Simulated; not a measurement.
# Al2O3: energy over two strains, part 4 of 4

Aim: map the energy of Al₂O₃ (Cmc2_1, No. 36; 10 atoms in the cell) over two coordinates, and find its wells, ridges and stiffness.

DFT PBE, scalar-relativistic, plane waves, PAW. Earlier steps stand in the parts before.

**8. The run at (−7.5 %, −7.50 %)**

Input file input.yaml:

```yaml
crystal:
  lattice:
    - [4.6125613003, -2.7623976095, 0.0]
    - [4.4034011695, 2.3968856175, 0.0]
    - [0.0, 0.0, 4.9892140785]
  atoms:
    - { symbol: Al, position: [0.9912209832, 0.6720486692, 0.9318866419] }
    - { symbol: Al, position: [0.3279513308, 0.0087790168, 0.9318866419] }
    - { symbol: Al, position: [0.6720486692, 0.9912209832, 0.4318866419] }
    - { symbol: Al, position: [0.0087790168, 0.3279513308, 0.4318866419] }
    - { symbol: O, position: [0.7833406966, 0.2166593034, 0.4862095676] }
    - { symbol: O, position: [0.896951133, 0.6583411884, 0.5888785743] }
    - { symbol: O, position: [0.3416588116, 0.103048867, 0.5888785743] }
    - { symbol: O, position: [0.6583411884, 0.896951133, 0.0888785743] }
    - { symbol: O, position: [0.103048867, 0.3416588116, 0.0888785743] }
    - { symbol: O, position: [0.2166593034, 0.7833406966, 0.9862095676] }
basis:
  ecutwfc: 520.0
kpoints:
  mp_grid: { grid: [6, 6, 6] }
hamiltonian:
  xc: pbe
  pseudopotentials: { kind: paw, paw: { folder: soft_1 } }
scf:
  occupations: { method: gaussian, width: 0.05 }
output:
  forces: true
  stress: true
  eigenvalues: true
```

On the command line:

```console
$ dft run input.yaml --threads 4 --pin off --max-ram 8192MiB --backend cpu --events-out ev --progress --plain --runs-dir out
```

Output (excerpt; [...] marks lines left out):

```text
Warning: RAYON_NUM_THREADS=4 ignored (pool sized by the plan → 4); use --threads N
[...]
Pseudopotentials: kind: paw
Pseudopotential: Al, paw, valence charge 3, recommended cutoff 420 eV (normal), <dir>
Pseudopotential: O, paw, valence charge 6, recommended cutoff 420 eV (normal), <dir>
Functional definition: PBE
[...]
Crystal: 10 atoms, lattice volume = 115.848 Å³
[...]
  atom   5  O      2.28010582     1.73727133     1.16479139
  atom   6  O      1.19829266     0.10518727     2.35925676
  atom   7  O     -0.21564752    -0.42387732     0.44673254
  atom   8  O      0.21564752     0.42387732     0.44673254
[...]
--- Stress (GPa, compression-positive) ---
       55.315324       9.395571       0.000000
        9.395569      34.713795       0.000000
        0.000000       0.000000      12.277340
  P = ⅓ Tr σ = 34.1022 GPa (341.022 kbar)
--- Band table (eV; the first three rows and the last of 80) ---
[...]
```

Wall time 6.8 s (4 threads of Intel Xeon Gold 6455B (Sapphire Rapids), shared host); peak memory 0.67 GiB.

That is 267 meV/atom from the zero.

**9. Grid point (−7.5 %, −15.00 %)**

Changes to input.yaml since step 8:

```diff
@@ -2,4 +2,4 @@
   lattice:
-    - [4.6125613003, -2.7623976095, 0.0]
-    - [4.4034011695, 2.3968856175, 0.0]
+    - [4.2470493083, -2.5532374787, 0.0]
+    - [4.0378891775, 2.1877254866, 0.0]
     - [0.0, 0.0, 4.9892140785]
```

On the command line:

```console
$ dft run input.yaml --threads 4 --pin off --max-ram 8192MiB --backend cpu --events-out ev --progress --plain --runs-dir out
```

Output (excerpt; [...] marks lines left out):

```text
Warning: RAYON_NUM_THREADS=4 ignored (pool sized by the plan → 4); use --threads N
[...]
Pseudopotentials: kind: paw
Pseudopotential: Al, paw, valence charge 3, recommended cutoff 420 eV (normal), <dir>
Pseudopotential: O, paw, valence charge 6, recommended cutoff 420 eV (normal), <dir>
Functional definition: PBE
[...]
Crystal: 10 atoms, lattice volume = 97.794 Å³
[...]
  atom   5  O      4.31741180     5.02908336     3.70200032
  atom   6  O      2.85677772    -0.09220414     6.22072437
  atom   7  O     -1.07614298    -1.13792399     2.49680112
  atom   8  O      1.07614298     1.13792399     2.49680112
[...]
--- Stress (GPa, compression-positive) ---
      165.356234      13.445185       0.000000
       13.445185     101.390847       0.000000
        0.000000       0.000000      36.778934
  P = ⅓ Tr σ = 101.1753 GPa (1011.753 kbar)
--- Band table (eV; the first three rows and the last of 80) ---
[...]
```

It took 6.3 s on 4 threads of Intel Xeon Gold 6455B (Sapphire Rapids), shared host; peak memory 0.59 GiB.

That is 1215 meV/atom from the zero.

**10. Point (−22.5 %, −7.50 %)**

Changes to input.yaml since step 9:

```diff
@@ -2,4 +2,4 @@
   lattice:
-    - [4.2470493083, -2.5532374787, 0.0]
-    - [4.0378891775, 2.1877254866, 0.0]
+    - [4.8217214311, -3.1279096015, 0.0]
+    - [4.1942410386, 2.0313736255, 0.0]
     - [0.0, 0.0, 4.9892140785]
```

On the command line:

```console
$ dft run input.yaml --threads 4 --pin off --max-ram 8192MiB --backend cpu --events-out ev --progress --plain --runs-dir out
```

Output (excerpt; [...] marks lines left out):

```text
[...]
SCF converged after 10 iterations
Free energy (F): -5563.871818 eV
[...]
E sigma→0 (E₀):  -5563.871818 eV
Fermi energy:    6.281168 eV
[...]
--- Forces (eV/Å), atoms counted from 1 ---
  atom   1  Al     3.12839706     6.19009372    -3.67980053
  atom   2  Al     6.51872497    -4.47156170    -2.57995213
  atom   3  Al    -6.51872497     4.47156170    -2.57995213
[...]
  atom   5  O      6.71265652     1.45620599     1.00548000
  atom   6  O      2.91505624     1.22504742     5.77665994
  atom   7  O      0.28455803    -0.63142876    -0.52238004
  atom   8  O     -0.28455803     0.63142876    -0.52238004
[...]
--- Stress (GPa, compression-positive) ---
       61.635565      28.551514       0.000000
       28.551506      43.527468       0.000000
        0.000000       0.000000      16.355147
  P = ⅓ Tr σ = 40.5061 GPa (405.061 kbar)
--- Band table (eV; the first three rows and the last of 80) ---
[...]
```

It took 8.2 s on 4 threads of Intel Xeon Gold 6455B (Sapphire Rapids), shared host; peak memory 0.67 GiB.

Energy on the map's scale: 536 meV/atom.

**11. Point (−7.5 %, 0.00 %)**

Changes to input.yaml since step 10:

```diff
@@ -2,4 +2,4 @@
   lattice:
-    - [4.8217214311, -3.1279096015, 0.0]
-    - [4.1942410386, 2.0313736255, 0.0]
+    - [4.9780732923, -2.9715577403, 0.0]
+    - [4.7689131615, 2.6060457483, 0.0]
     - [0.0, 0.0, 4.9892140785]
```

On the command line:

```console
$ dft run input.yaml --threads 4 --pin off --max-ram 8192MiB --backend cpu --events-out ev --progress --plain --runs-dir out
```

Output (excerpt; [...] marks lines left out):

```text
[...]
SCF converged after 10 iterations
Free energy (F): -5569.025856 eV
[...]
E sigma→0 (E₀):  -5569.025856 eV
Fermi energy:    4.509040 eV
[...]
--- Forces (eV/Å), atoms counted from 1 ---
  atom   1  Al     0.82672713     0.87211750    -0.12970263
  atom   2  Al     0.72844451    -0.81923013    -0.03952063
  atom   3  Al    -0.72844451     0.81923013    -0.03952063
  atom   4  Al    -0.82672713    -0.87211750    -0.12970263
  atom   5  O      1.15143088    -0.01254873    -0.00124427
  atom   6  O      0.28086598     0.14216735     0.52406874
  atom   7  O      0.18652396    -0.07785594    -0.35360512
  atom   8  O     -0.18652396     0.07785594    -0.35360512
[...]
--- Stress (GPa, compression-positive) ---
        0.519994       6.396289      -0.000000
        6.396295       0.610999      -0.000000
       -0.000000      -0.000000       0.174355
  P = ⅓ Tr σ = 0.4351 GPa (4.351 kbar)
--- Band table (eV; the first three rows and the last of 80) ---
[...]
```

Wall time 7.5 s (4 threads of Intel Xeon Gold 6455B (Sapphire Rapids), shared host); peak memory 0.74 GiB.

On the map this point reads 20 meV/atom.

**12. Point (−7.5 %, −3.75 %)**

Changes to input.yaml since step 11:

```diff
@@ -2,4 +2,4 @@
   lattice:
-    - [4.9780732923, -2.9715577403, 0.0]
-    - [4.7689131615, 2.6060457483, 0.0]
+    - [4.7953172963, -2.8669776749, 0.0]
+    - [4.5861571655, 2.5014656829, 0.0]
     - [0.0, 0.0, 4.9892140785]
```

On the command line:

```console
$ dft run input.yaml --threads 4 --pin off --max-ram 8192MiB --backend cpu --events-out ev --progress --plain --runs-dir out
```

Output (excerpt; [...] marks lines left out):

```text
Warning: RAYON_NUM_THREADS=4 ignored (pool sized by the plan → 4); use --threads N
[...]
Pseudopotentials: kind: paw
Pseudopotential: Al, paw, valence charge 3, recommended cutoff 420 eV (normal), <dir>
Pseudopotential: O, paw, valence charge 6, recommended cutoff 420 eV (normal), <dir>
Functional definition: PBE
[...]
Crystal: 10 atoms, lattice volume = 125.447 Å³
[...]
  atom   5  O      1.63615539     0.71912966     0.46422670
  atom   6  O      0.66537839     0.14004686     1.25114765
  atom   7  O      0.02981594    -0.21510807    -0.06949288
  atom   8  O     -0.02981594     0.21510807    -0.06949288
[...]
--- Stress (GPa, compression-positive) ---
       23.056585       7.775980       0.000000
        7.775982      14.708871       0.000000
        0.000000       0.000000       5.200968
  P = ⅓ Tr σ = 14.3221 GPa (143.221 kbar)
--- Band table (eV; the first three rows and the last of 80) ---
[...]
```

It took 6.5 s on 4 threads of Intel Xeon Gold 6455B (Sapphire Rapids), shared host; peak memory 0.7 GiB.

That is 79 meV/atom from the zero.

**13. Point (−7.5 %, 3.75 %)**

Changes to input.yaml since step 12:

```diff
@@ -2,4 +2,4 @@
   lattice:
-    - [4.7953172963, -2.8669776749, 0.0]
-    - [4.5861571655, 2.5014656829, 0.0]
+    - [5.1608292883, -3.0761378057, 0.0]
+    - [4.9516691575, 2.7106258137, 0.0]
     - [0.0, 0.0, 4.9892140785]
```

On the command line:

```console
$ dft run input.yaml --threads 4 --pin off --max-ram 8192MiB --backend cpu --events-out ev --progress --plain --runs-dir out
```

Output (excerpt; [...] marks lines left out):

```text
[...]
SCF converged after 10 iterations
Free energy (F): -5568.640738 eV
[...]
E sigma→0 (E₀):  -5568.640738 eV
Fermi energy:    3.784271 eV
[...]
--- Forces (eV/Å), atoms counted from 1 ---
  atom   1  Al     1.22730168     0.46245989     0.31788648
  atom   2  Al    -0.20139978    -0.66450072     0.36286352
  atom   3  Al     0.20139978     0.66450072     0.36286352
[...]
  atom   5  O      0.78657566    -0.52434520    -0.29917081
  atom   6  O      0.01606843     0.11831914     0.08432794
  atom   7  O      0.27360239     0.00314808    -0.46591158
  atom   8  O     -0.27360239    -0.00314808    -0.46591158
[...]
--- Stress (GPa, compression-positive) ---
      -14.925115       5.232442       0.000000
        5.232448      -9.092337       0.000000
        0.000000       0.000000      -3.433471
  P = ⅓ Tr σ = -9.1503 GPa (-91.503 kbar)
--- Band table (eV; the first three rows and the last of 80) ---
[...]
```

Run time: 8 s. Hardware: 4 threads of Intel Xeon Gold 6455B (Sapphire Rapids), shared host; peak memory 0.76 GiB.

Energy on the map's scale: 59 meV/atom.

**14. Energy over the grid**

45 points were computed, 36 more follow by symmetry. Energies in meV/atom, from the relaxed crystal:

| equal normal strain along x and y (%) ↓, engineering shear strain xy (%) → | −30.0 | −22.5 | −15.0 | −7.5 | 0.0 | 7.5 | 15.0 | 22.5 | 30.0 |
| --- | --- | --- | --- | --- | --- | --- | --- | --- | --- |
| 15.00 | 630 | 579 | 544 | 524 | 517 | 524 | 544 | 579 | 630 |
| 11.25 | 472 | 404 | 356 | 329 | 320 | 329 | 356 | 404 | 472 |
| 7.50 | 358 | 267 | 205 | 168 | 156 | 168 | 205 | 267 | 358 |
| 3.75 | 306 | 188 | 107 | 59 | 43 | 59 | 107 | 188 | 306 |
| 0.00 | 338 | 187 | 82 | 20 | 0 | 20 | 82 | 187 | 338 |
| −3.75 | 483 | 291 | 157 | 79 | 53 | 79 | 157 | 291 | 483 |
| −7.50 | 779 | 536 | 367 | 267 | 234 | 267 | 367 | 536 | 779 |
| −11.25 | 1273 | 966 | 753 | 628 | 586 | 628 | 753 | 966 | 1273 |
| −15.00 | 2026 | 1640 | 1373 | 1215 | 1163 | 1215 | 1373 | 1640 | 2026 |

The band gap on the k-mesh (eV) at each point:

```csv
"equal normal strain along x and y (%) ↓, engineering shear strain xy (%) →",−30.0,−22.5,−15.0,−7.5,0.0,7.5,15.0,22.5,30.0
15.00,1.49,1.58,1.64,1.67,1.68,1.67,1.64,1.58,1.49
11.25,2.02,2.14,2.23,2.29,2.30,2.29,2.23,2.14,2.02
7.50,2.56,2.73,2.85,2.92,2.94,2.92,2.85,2.73,2.56
3.75,3.09,3.30,3.45,3.54,3.58,3.54,3.45,3.30,3.09
0.00,3.58,3.84,4.02,4.13,4.17,4.13,4.02,3.84,3.58
−3.75,4.00,4.30,4.52,4.64,4.68,4.64,4.52,4.30,4.00
−7.50,4.29,4.64,4.89,5.02,5.07,5.02,4.89,4.64,4.29
−11.25,4.47,4.87,5.15,5.30,5.34,5.30,5.15,4.87,4.47
−15.00,4.50,4.98,5.29,5.46,5.51,5.46,5.29,4.98,4.50
```

**15. Outcome**

This closing draws on all 4 parts. Changes of volume or cell count from the first structure of part 1.

| quantity | value |
| --- | --- |
| relaxed cell (conventional) | a = 9.747 Å, b = 5.578 Å, c = 4.989 Å, α = 90.00°, β = 90.00°, γ = 90.00° |
| space group (0.01 Å) | Cmc2_1 (No. 36) |
| volume | 13.56 Å³/atom |
| lowest point | (0.0 %, 0.00 %), 0 meV/atom |
| highest computed point | (−30.0 %, −15.00 %), 2026 meV/atom above the lowest |
| band gap on the k-mesh (eV) | 1.49 at (−30.0 %, 15.00 %) to 5.51 at (0.0 %, −15.00 %); 4.17 at the lowest point |
| time for all points | 5.7 min on 4 threads, shared host |

**Reading.** The cell grew by 3.5 % in volume on relaxing. The lowest computed point is at (0.0 %, 0.00 %), which is the relaxed crystal itself. The grid shows no other well, apart from its symmetry copies. The highest computed point, (−30.0 %, −15.00 %), lies 2026 meV/atom above the lowest. Round the minimum the two coordinates are nearly uncoupled. The curvatures of the interpolated surface at the minimum, over the volume, give stiffnesses of about 85 and 800 GPa for the two patterns (per unit amplitude as drawn, so not the usual moduli), with the ions clamped; on a grid this wide they are rough. With the other coordinates free, the energies away from the reference would be the same or lower. Where forces pass 15 eV/Å atoms stand far too close, the PAW spheres overlap strongly and those numbers are rough.

The gaps are Kohn-Sham values of a semilocal functional, not quasiparticle or optical gaps. Such gaps usually fall short of the measured ones.
